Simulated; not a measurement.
**GeCP+ (singlet): one geometry, many settings**

What do other methods and options give for GeCP+ (singlet) at this geometry, and how long do they take?

Computed with an electronic-structure code, Gaussian basis. Level: the settings change from run to run.

20 further runs of the same task are left out: 11 that didn't finish, 9 set aside as unsound or not needed. Runs told in other sessions of the task aren't counted.

**1. What is computed**

The geometry is a PBE0/def2-TZVP stationary point (not a proven minimum) of the parent state, kept for this charge and spin. No spin-orbit coupling is included. The filled d shell of Ge may be among the frozen orbitals whatever the setting's name suggests.

3 atoms, charge 1, spin multiplicity 1.

Atoms are counted from 1 here; the program's logs count them from 0.

Bond lengths: Ge1–C2 1.858 Å, C2–P3 1.573 Å. Angles: Ge1–C2–P3 180.0°.

**2. HF/6-31G***

Input file in.yaml:

```yaml
crystal:
  periodic: [false, false, false]
  atoms:
    - {symbol: Ge, position_ang: [0.000000, 0.000000, 1.762900]}
    - {symbol: C, position_ang: [0.000000, 0.000000, -0.094700]}
    - {symbol: P, position_ang: [0.000000, 0.000000, -1.668200]}
basis:
  gaussian: {orbitals: "6-31G*"}
total_charge: 1
magnetization: {spin_polarized: false}
hamiltonian: {xc: hf}
output: {orbitals: {seedname: orbitals}}
```

Command:

```sh
> dft run in.yaml --threads 1 --pin off --events-out ev --progress --plain --max-ram 2393MiB
```

The log of the run:

```text
Functional definition: HF
  name "HF"
  cite "Fock, Z. Phys. 61, 126 (1930) doi:10.1007/BF01340294"
  parent pbe
  exchange = exact_x
  correlation = 0
621 factors; integrals over basis functions are off by at most 5.5e-4 eV
mean field evaluation 1: about -66753.6547 eV, gradient 4.4e1 eV
mean field evaluation 2: about -66753.7926 eV, gradient 4.4e1 eV
mean field evaluation 4: about -66758.7891 eV, gradient 4.9e0 eV
mean field evaluation 8: about -66758.8874 eV, gradient 4.8e-1 eV
mean field evaluation 16: about -66727.4069 eV, gradient 7.9e1 eV
mean field -66758.88814867 eV, -2453.3438886641 hartree, gradient 6.4e-5 eV, S^2 0.000000; 0 other end points of the search recorded, 0 dependent functions left out
reference -66758.88814867 eV, -2453.3438886641 hartree; 26, 26 occupied and 43, 43 virtual orbitals, 621 factors
Total energy: -66758.88814867 eV, -2453.3438886641 hartree
```

It took 0.87 s on 1 thread of Arm Neoverse V1, shared host.

**3. BCCD/6-31G***

in.yaml: that of step 2 with these lines changed.

```diff
@@ -10,3 +10,3 @@
 magnetization: {spin_polarized: false}
-hamiltonian: {xc: hf}
-output: {orbitals: {seedname: orbitals}}
+hamiltonian: {xc: {name: PBE}, pseudopotentials: {relativity: scalar}}
+correlation: {method: bccd, electrons: outside_noble_gas}
```

Launched as before.

The log of the run:

```text
Functional definition: PBE
  name "PBE"
  cite "Perdew, Burke & Ernzerhof, Phys. Rev. Lett. 77, 3865 (1996) doi:10.1103/PhysRevLett.77.3865"
  parent pbe
  parameter kappa = 0.804
  parameter beta = 0.06672455060314922
  exchange = pbe_x(kappa = kappa, mu = beta*pi^2/3)
  correlation = pbe_c(beta = beta)
620 factors; integrals over basis functions are off by at most 5.5e-4 eV
mean field evaluation 1: about -67280.6421 eV, gradient 9.9e1 eV
mean field evaluation 2: about -67280.6412 eV, gradient 9.9e1 eV
mean field evaluation 4: about -67295.0284 eV, gradient 4.7e1 eV
mean field evaluation 8: about -67305.3806 eV, gradient 9.5e-1 eV
mean field evaluation 16: about -67305.3832 eV, gradient 1.0e-4 eV
mean field evaluation 32: about -67262.5148 eV, gradient 3.5e1 eV
mean field -67305.38322283 eV, -2473.4272122117 hartree, gradient 2.8e-6 eV, S^2 0.000000; 0 other end points of the search recorded, 0 dependent functions left out
20 core orbitals not correlated: weight in the atoms' cores, before any rotation towards them, 0.998 or more for the frozen orbitals, at most 0.000 for the correlated occupied ones
reference -67251.66844961 eV, -2471.4532307051 hartree; 6, 6 occupied and 43, 43 virtual orbitals, 620 factors
second order -8.55924169 eV of doubles, -0.48399563 eV of singles
cycle   1  -8.42742456 eV  change    6.0e-1 eV  update   1.3e-1
cycle   2  -8.84335919 eV  change   -4.2e-1 eV  update   4.9e-2
cycle   3  -8.96878082 eV  change   -1.3e-1 eV  update   1.7e-2
cycle   4  -8.97778069 eV  change   -9.0e-3 eV  update   8.4e-3
cycle   5  -8.98246371 eV  change   -4.7e-3 eV  update   3.2e-3
cycle   6  -8.98241003 eV  change    5.4e-5 eV  update   9.1e-4
cycle   7  -8.98241271 eV  change   -2.7e-6 eV  update   4.0e-4
cycle   8  -8.98242249 eV  change   -9.8e-6 eV  update   1.2e-4
cycle   9  -8.98245876 eV  change   -3.6e-5 eV  update   4.9e-5
cycle  10  -8.98242621 eV  change    3.3e-5 eV  update   1.4e-5
cycle  11  -8.98242065 eV  change    5.6e-6 eV  update   4.4e-6
Total energy: -67260.65087026 eV, -2471.7833285753 hartree
Relativity: scalar
```

Wall time 3 s (1 thread of Arm Neoverse V1, shared host).

From the report: correlation -8.9824 eV; largest double amplitude 0.08.

**4. MP2 on RHF/STO-3G**

Input file in.yaml:

```yaml
crystal:
  periodic: [false, false, false]
  atoms:
    - {symbol: Ge, position_ang: [0.000000, 0.000000, 1.762900]}
    - {symbol: C, position_ang: [0.000000, 0.000000, -0.094700]}
    - {symbol: P, position_ang: [0.000000, 0.000000, -1.668200]}
basis:
  gaussian: {orbitals: STO-3G}
total_charge: 1
magnetization: {spin_polarized: false}
correlation: {method: mp2, electrons: all}
output: {forces: true}
```

The command is unchanged.

The log of the run:

```text
Functional definition: HF
  name "HF"
  cite "Fock, Z. Phys. 61, 126 (1930) doi:10.1007/BF01340294"
  parent pbe
  exchange = exact_x
  correlation = 0
334 factors; integrals over basis functions are off by at most 4.2e-5 eV
mean field evaluation 1: about -66006.9943 eV, gradient 2.6e1 eV
mean field evaluation 2: about -66007.0107 eV, gradient 2.6e1 eV
mean field evaluation 4: about -66009.3523 eV, gradient 3.0e0 eV
mean field evaluation 8: about -66009.3968 eV, gradient 1.3e-2 eV
mean field evaluation 16: about -66000.5416 eV, gradient 1.7e-1 eV
mean field evaluation 32: about -66001.2263 eV, gradient 5.8e0 eV
mean field evaluation 64: about -65998.3046 eV, gradient 2.3e1 eV
mean field -66009.39678482 eV, -2425.8005890659 hartree, gradient 6.8e-6 eV, S^2 0.000000; 10 other end points of the search recorded, 0 dependent functions left out; unrestricted orbitals would lower it
mean field evaluation 96: about -66009.7327 eV, gradient 2.3e0 eV
reference -66009.39678482 eV, -2425.8005890659 hartree; 26, 26 occupied and 6, 6 virtual orbitals, 334 factors
second order -5.36271152 eV of doubles, -0.00000000 eV of singles
the calculation of the forces begins
Total energy: -66014.75949634 eV, -2425.9976650794 hartree
Atom 0 at     0.000000     0.000000     1.762900 Å, force     0.000000    -0.000000    -2.442771 eV/Å
Atom 1 at     0.000000     0.000000    -0.094700 Å, force     0.000000     0.000000     4.047324 eV/Å
Atom 2 at     0.000000     0.000000    -1.668200 Å, force    -0.000000     0.000000    -1.604553 eV/Å
Dipole moment:    -0.000000     0.000000    -0.035685 e Å
```

Run time: 0.93 s. Hardware: 1 thread of Arm Neoverse V1, shared host.

**5. HF/STO-3G**

in.yaml: that of step 4 with these lines changed.

```diff
@@ -9,4 +9,5 @@
 total_charge: 1
-magnetization: {spin_polarized: false}
-correlation: {method: mp2, electrons: all}
-output: {forces: true}
+magnetization: {spin_polarized: true, initial_magnetization: 0}
+hamiltonian: {xc: hf}
+scf: {lower_state_search: full}
+output: {orbitals: {seedname: orbitals}}
```

Same command.

The log of the run:

```text
Functional definition: HF
  name "HF"
  cite "Fock, Z. Phys. 61, 126 (1930) doi:10.1007/BF01340294"
  parent pbe
  exchange = exact_x
  correlation = 0
334 factors; integrals over basis functions are off by at most 4.2e-5 eV
mean field evaluation 1: about -66006.9943 eV, gradient 1.8e1 eV
mean field evaluation 2: about -66007.0107 eV, gradient 1.8e1 eV
mean field evaluation 4: about -66009.3523 eV, gradient 2.1e0 eV
mean field evaluation 8: about -66009.3968 eV, gradient 9.1e-3 eV
mean field evaluation 16: about -66009.8780 eV, gradient 1.3e-1 eV
mean field evaluation 32: about -66009.8591 eV, gradient 2.3e-1 eV
mean field evaluation 64: about -66007.4532 eV, gradient 1.7e0 eV
mean field evaluation 96: about -66009.2625 eV, gradient 3.8e0 eV
mean field evaluation 128: about -65945.4550 eV, gradient 7.1e1 eV
mean field -66009.87493301 eV, -2425.8181606879 hartree, gradient 3.0e-5 eV, S^2 0.860436; 9 other end points of the search recorded, 0 dependent functions left out
reference -66009.87493301 eV, -2425.8181606879 hartree; 26, 26 occupied and 6, 6 virtual orbitals, 334 factors
Total energy: -66009.87493301 eV, -2425.8181606879 hartree
```

Run time: 1.3 s. Hardware: 1 thread of Arm Neoverse V1, shared host.

From the report: ⟨S²⟩ of the determinant 0.860 (pure singlet: 0.00). The determinant of HF (⟨S²⟩ 0.86) is far from a pure spin state, so its energy mixes those of several spin states; that is harmless only where they are near-degenerate.

**6. MRCISD+Q(relaxed)(10,7)/STO-3G**

Input file in.yaml:

```yaml
crystal:
  periodic: [false, false, false]
  atoms:
    - {symbol: Ge, position_ang: [0.000000, 0.000000, 1.762900]}
    - {symbol: C, position_ang: [0.000000, 0.000000, -0.094700]}
    - {symbol: P, position_ang: [0.000000, 0.000000, -1.668200]}
basis:
  gaussian: {orbitals: STO-3G, fitting: {mean_field: def2-universal-jkfit}}
total_charge: 1
correlation: {method: fic_mrcisd_q_relaxed, electrons: outside_noble_gas, active_space: {window: {electrons: 10, orbitals: 7}}}
```

The command is unchanged.

The log of the run:

```text
Functional definition: HF
  name "HF"
  cite "Fock, Z. Phys. 61, 126 (1930) doi:10.1007/BF01340294"
  parent pbe
  exchange = exact_x
  correlation = 0
469 factors; integrals over basis functions are off by at most 1.6e-2 eV
mean field evaluation 1: about -66007.0142 eV, gradient 2.6e1 eV
mean field evaluation 2: about -66007.5297 eV, gradient 2.6e1 eV
mean field evaluation 4: about -66009.4149 eV, gradient 8.1e-1 eV
mean field evaluation 8: about -65981.5626 eV, gradient 4.3e1 eV
mean field evaluation 16: about -65995.7974 eV, gradient 3.1e1 eV
mean field evaluation 32: about -66004.7868 eV, gradient 9.4e0 eV
mean field -66009.41895662 eV, -2425.8014038646 hartree, gradient 2.7e-6 eV, S^2 0.000000; 8 other end points of the search recorded, 0 dependent functions left out; unrestricted orbitals would lower it
reference -66009.41895662 eV, -2425.8014038646 hartree; 26, 26 occupied and 6, 6 virtual orbitals, 469 factors
state -66012.11683660 eV, -2425.9005491253 hartree
contracted CI cycle   1: correlation -0.00000000 eV, -0.0000000000 hartree, residual 1.01e1 eV
contracted CI cycle   2: correlation -2.35596050 eV, -0.0865799515 hartree, residual 2.55e0 eV
contracted CI cycle   3: correlation -2.52847794 eV, -0.0929198503 hartree, residual 1.44e0 eV
contracted CI cycle   4: correlation -2.58646336 eV, -0.0950507753 hartree, residual 7.06e-1 eV
contracted CI cycle   5: correlation -2.59897720 eV, -0.0955106504 hartree, residual 3.83e-1 eV
contracted CI cycle   6: correlation -2.60274983 eV, -0.0956492922 hartree, residual 1.89e-1 eV
contracted CI cycle   7: correlation -2.60380846 eV, -0.0956881961 hartree, residual 9.87e-2 eV
contracted CI cycle   8: correlation -2.60401259 eV, -0.0956956977 hartree, residual 3.57e-2 eV
contracted CI cycle   9: correlation -2.60404138 eV, -0.0956967558 hartree, residual 1.24e-2 eV
contracted CI cycle  10: correlation -2.60404523 eV, -0.0956968970 hartree, residual 3.85e-3 eV
contracted CI cycle  11: correlation -2.60404557 eV, -0.0956969098 hartree, residual 2.31e-3 eV
contracted CI cycle  12: correlation -2.60404569 eV, -0.0956969141 hartree, residual 1.05e-3 eV
state -66012.11683660 eV, -2425.9005491253 hartree; corrected -66014.95292524 eV, -2426.0047734605 hartree
WARN: 1 active orbitals are nearly empty or full. The corrections depend on them more than the energy does, and are more stable in an active space without them
Total energy: -66014.95292524 eV, -2426.0047734605 hartree
```

Run time: 2.9 s. Hardware: 1 thread of Arm Neoverse V1, shared host.

From the report: 113 determinants; active occupations 2.00, 2.00, 1.99, 1.89, 1.89, 0.11, 0.11. The report marks this result as in doubt.

**7. CCSDT on RHF/cc-pVDZ**

Input file in.yaml:

```yaml
crystal:
  periodic: [false, false, false]
  atoms:
    - {symbol: Ge, position_ang: [0.000000, 0.000000, 1.762900]}
    - {symbol: C, position_ang: [0.000000, 0.000000, -0.094700]}
    - {symbol: P, position_ang: [0.000000, 0.000000, -1.668200]}
basis:
  gaussian: {orbitals: cc-pVDZ, point_charges: [{charge: -0.50, position_ang: [3.879, -0.316, -0.292]}]}
total_charge: 1
magnetization: {spin_polarized: false}
correlation: {method: ccsdt, electrons: outside_noble_gas}
```

The command is unchanged.

The log of the run:

```text
Functional definition: HF
  name "HF"
  cite "Fock, Z. Phys. 61, 126 (1930) doi:10.1007/BF01340294"
  parent pbe
  exchange = exact_x
  correlation = 0
1110 factors; integrals over basis functions are off by at most 2.0e-7 eV
mean field evaluation 1: about -66762.7268 eV, gradient 4.3e1 eV
mean field evaluation 2: about -66762.9651 eV, gradient 4.3e1 eV
mean field evaluation 4: about -66767.9232 eV, gradient 4.6e0 eV
mean field evaluation 8: about -66768.0237 eV, gradient 4.2e-1 eV
mean field evaluation 16: about -66762.7268 eV, gradient 4.3e1 eV
mean field evaluation 32: about -66767.9963 eV, gradient 9.7e-1 eV
mean field evaluation 64: about -66760.0850 eV, gradient 5.8e-2 eV
mean field evaluation 96: about -66760.2096 eV, gradient 1.8e1 eV
mean field evaluation 128: about -66758.7481 eV, gradient 1.9e0 eV
mean field evaluation 160: about -66758.9106 eV, gradient 2.2e-2 eV
mean field evaluation 192: about -66760.4316 eV, gradient 2.8e-3 eV
mean field -66768.02447601 eV, -2453.6796425007 hartree, gradient 2.6e-6 eV, S^2 0.000000; 2 other end points of the search recorded, 0 dependent functions left out; unrestricted orbitals would lower it
20 core orbitals not correlated: weight in the atoms' cores, before any rotation towards them, 0.999 or more for the frozen orbitals, at most 0.000 for the correlated occupied ones
reference -66768.02447601 eV, -2453.6796425007 hartree; 6, 6 occupied and 33, 33 virtual orbitals, 1110 factors
second order -7.92909213 eV of doubles, -0.00000000 eV of singles
cycle   1  -7.97947451 eV  change   -5.0e-2 eV  update   1.4e-1
cycle   2  -8.58322725 eV  change   -6.0e-1 eV  update   8.3e-2
cycle   3  -9.00484985 eV  change   -4.2e-1 eV  update   3.3e-2
cycle   4  -9.01087453 eV  change   -6.0e-3 eV  update   1.5e-2
cycle   5  -8.99882136 eV  change    1.2e-2 eV  update   7.0e-3
cycle   6  -9.00509009 eV  change   -6.3e-3 eV  update   3.3e-3
cycle   7  -9.01273141 eV  change   -7.6e-3 eV  update   1.5e-3
cycle   8  -9.01226757 eV  change    4.6e-4 eV  update   5.8e-4
cycle   9  -9.01140443 eV  change    8.6e-4 eV  update   2.6e-4
cycle  10  -9.01176331 eV  change   -3.6e-4 eV  update   1.2e-4
cycle  11  -9.01174467 eV  change    1.9e-5 eV  update   6.1e-5
cycle  12  -9.01172435 eV  change    2.0e-5 eV  update   3.3e-5
cycle  13  -9.01173064 eV  change   -6.3e-6 eV  update   1.3e-5
cycle  14  -9.01172401 eV  change    6.6e-6 eV  update   5.6e-6
cycle  15  -9.01171655 eV  change    7.5e-6 eV  update   2.5e-6
cycle  16  -9.01171959 eV  change   -3.0e-6 eV  update   1.1e-6
cycle  17  -9.01172109 eV  change   -1.5e-6 eV  update   4.7e-7
cycle  18  -9.01172095 eV  change    1.4e-7 eV  update   2.6e-7
Total energy: -66777.03619696 eV, -2454.0108171374 hartree
```

Run time: 12 s. Hardware: 1 thread of Arm Neoverse V1, shared host.

From the report: correlation -9.0117 eV; T1 0.019; largest double amplitude 0.09.

**8. The runs in one table**

 † marks a result that the program doubts.

```csv
level,correlated,functions,energy (eV),time
HF/6-31G*,,69,-66758.8881,0.87 s
"BCCD/6-31G* (on PBE orbitals, relativity set)",outside noble gas,69,-67260.6509,3 s
MP2 on RHF/STO-3G,all,32,-66014.7595,0.93 s
HF/STO-3G,,32,-66009.8749,1.3 s
"MRCISD+Q(relaxed)(10,7)/STO-3G †",outside noble gas,32,-66014.9529,2.9 s
CCSDT on RHF/cc-pVDZ (beside a point charge),outside noble gas,59,-66777.0362,12 s
```

**9. Results**

| quantity | value |
| --- | --- |
| runs | 6 |
| quickest | HF/6-31G*, 0.87 s |
| slowest | CCSDT on RHF/cc-pVDZ (beside a point charge), 12 s |

What this shows: Total energies in different bases, with other cores or another treatment of relativity can't be set against each other. «valence» and «outside noble gas» are the program's key words; the logs give how many orbitals each freezes, and for Ga to Kr the 3d shell needn't follow the word's plain sense. CCSDT on RHF/cc-pVDZ (beside a point charge) took 14 times as long as HF/6-31G*; the jobs differ in more than the method.
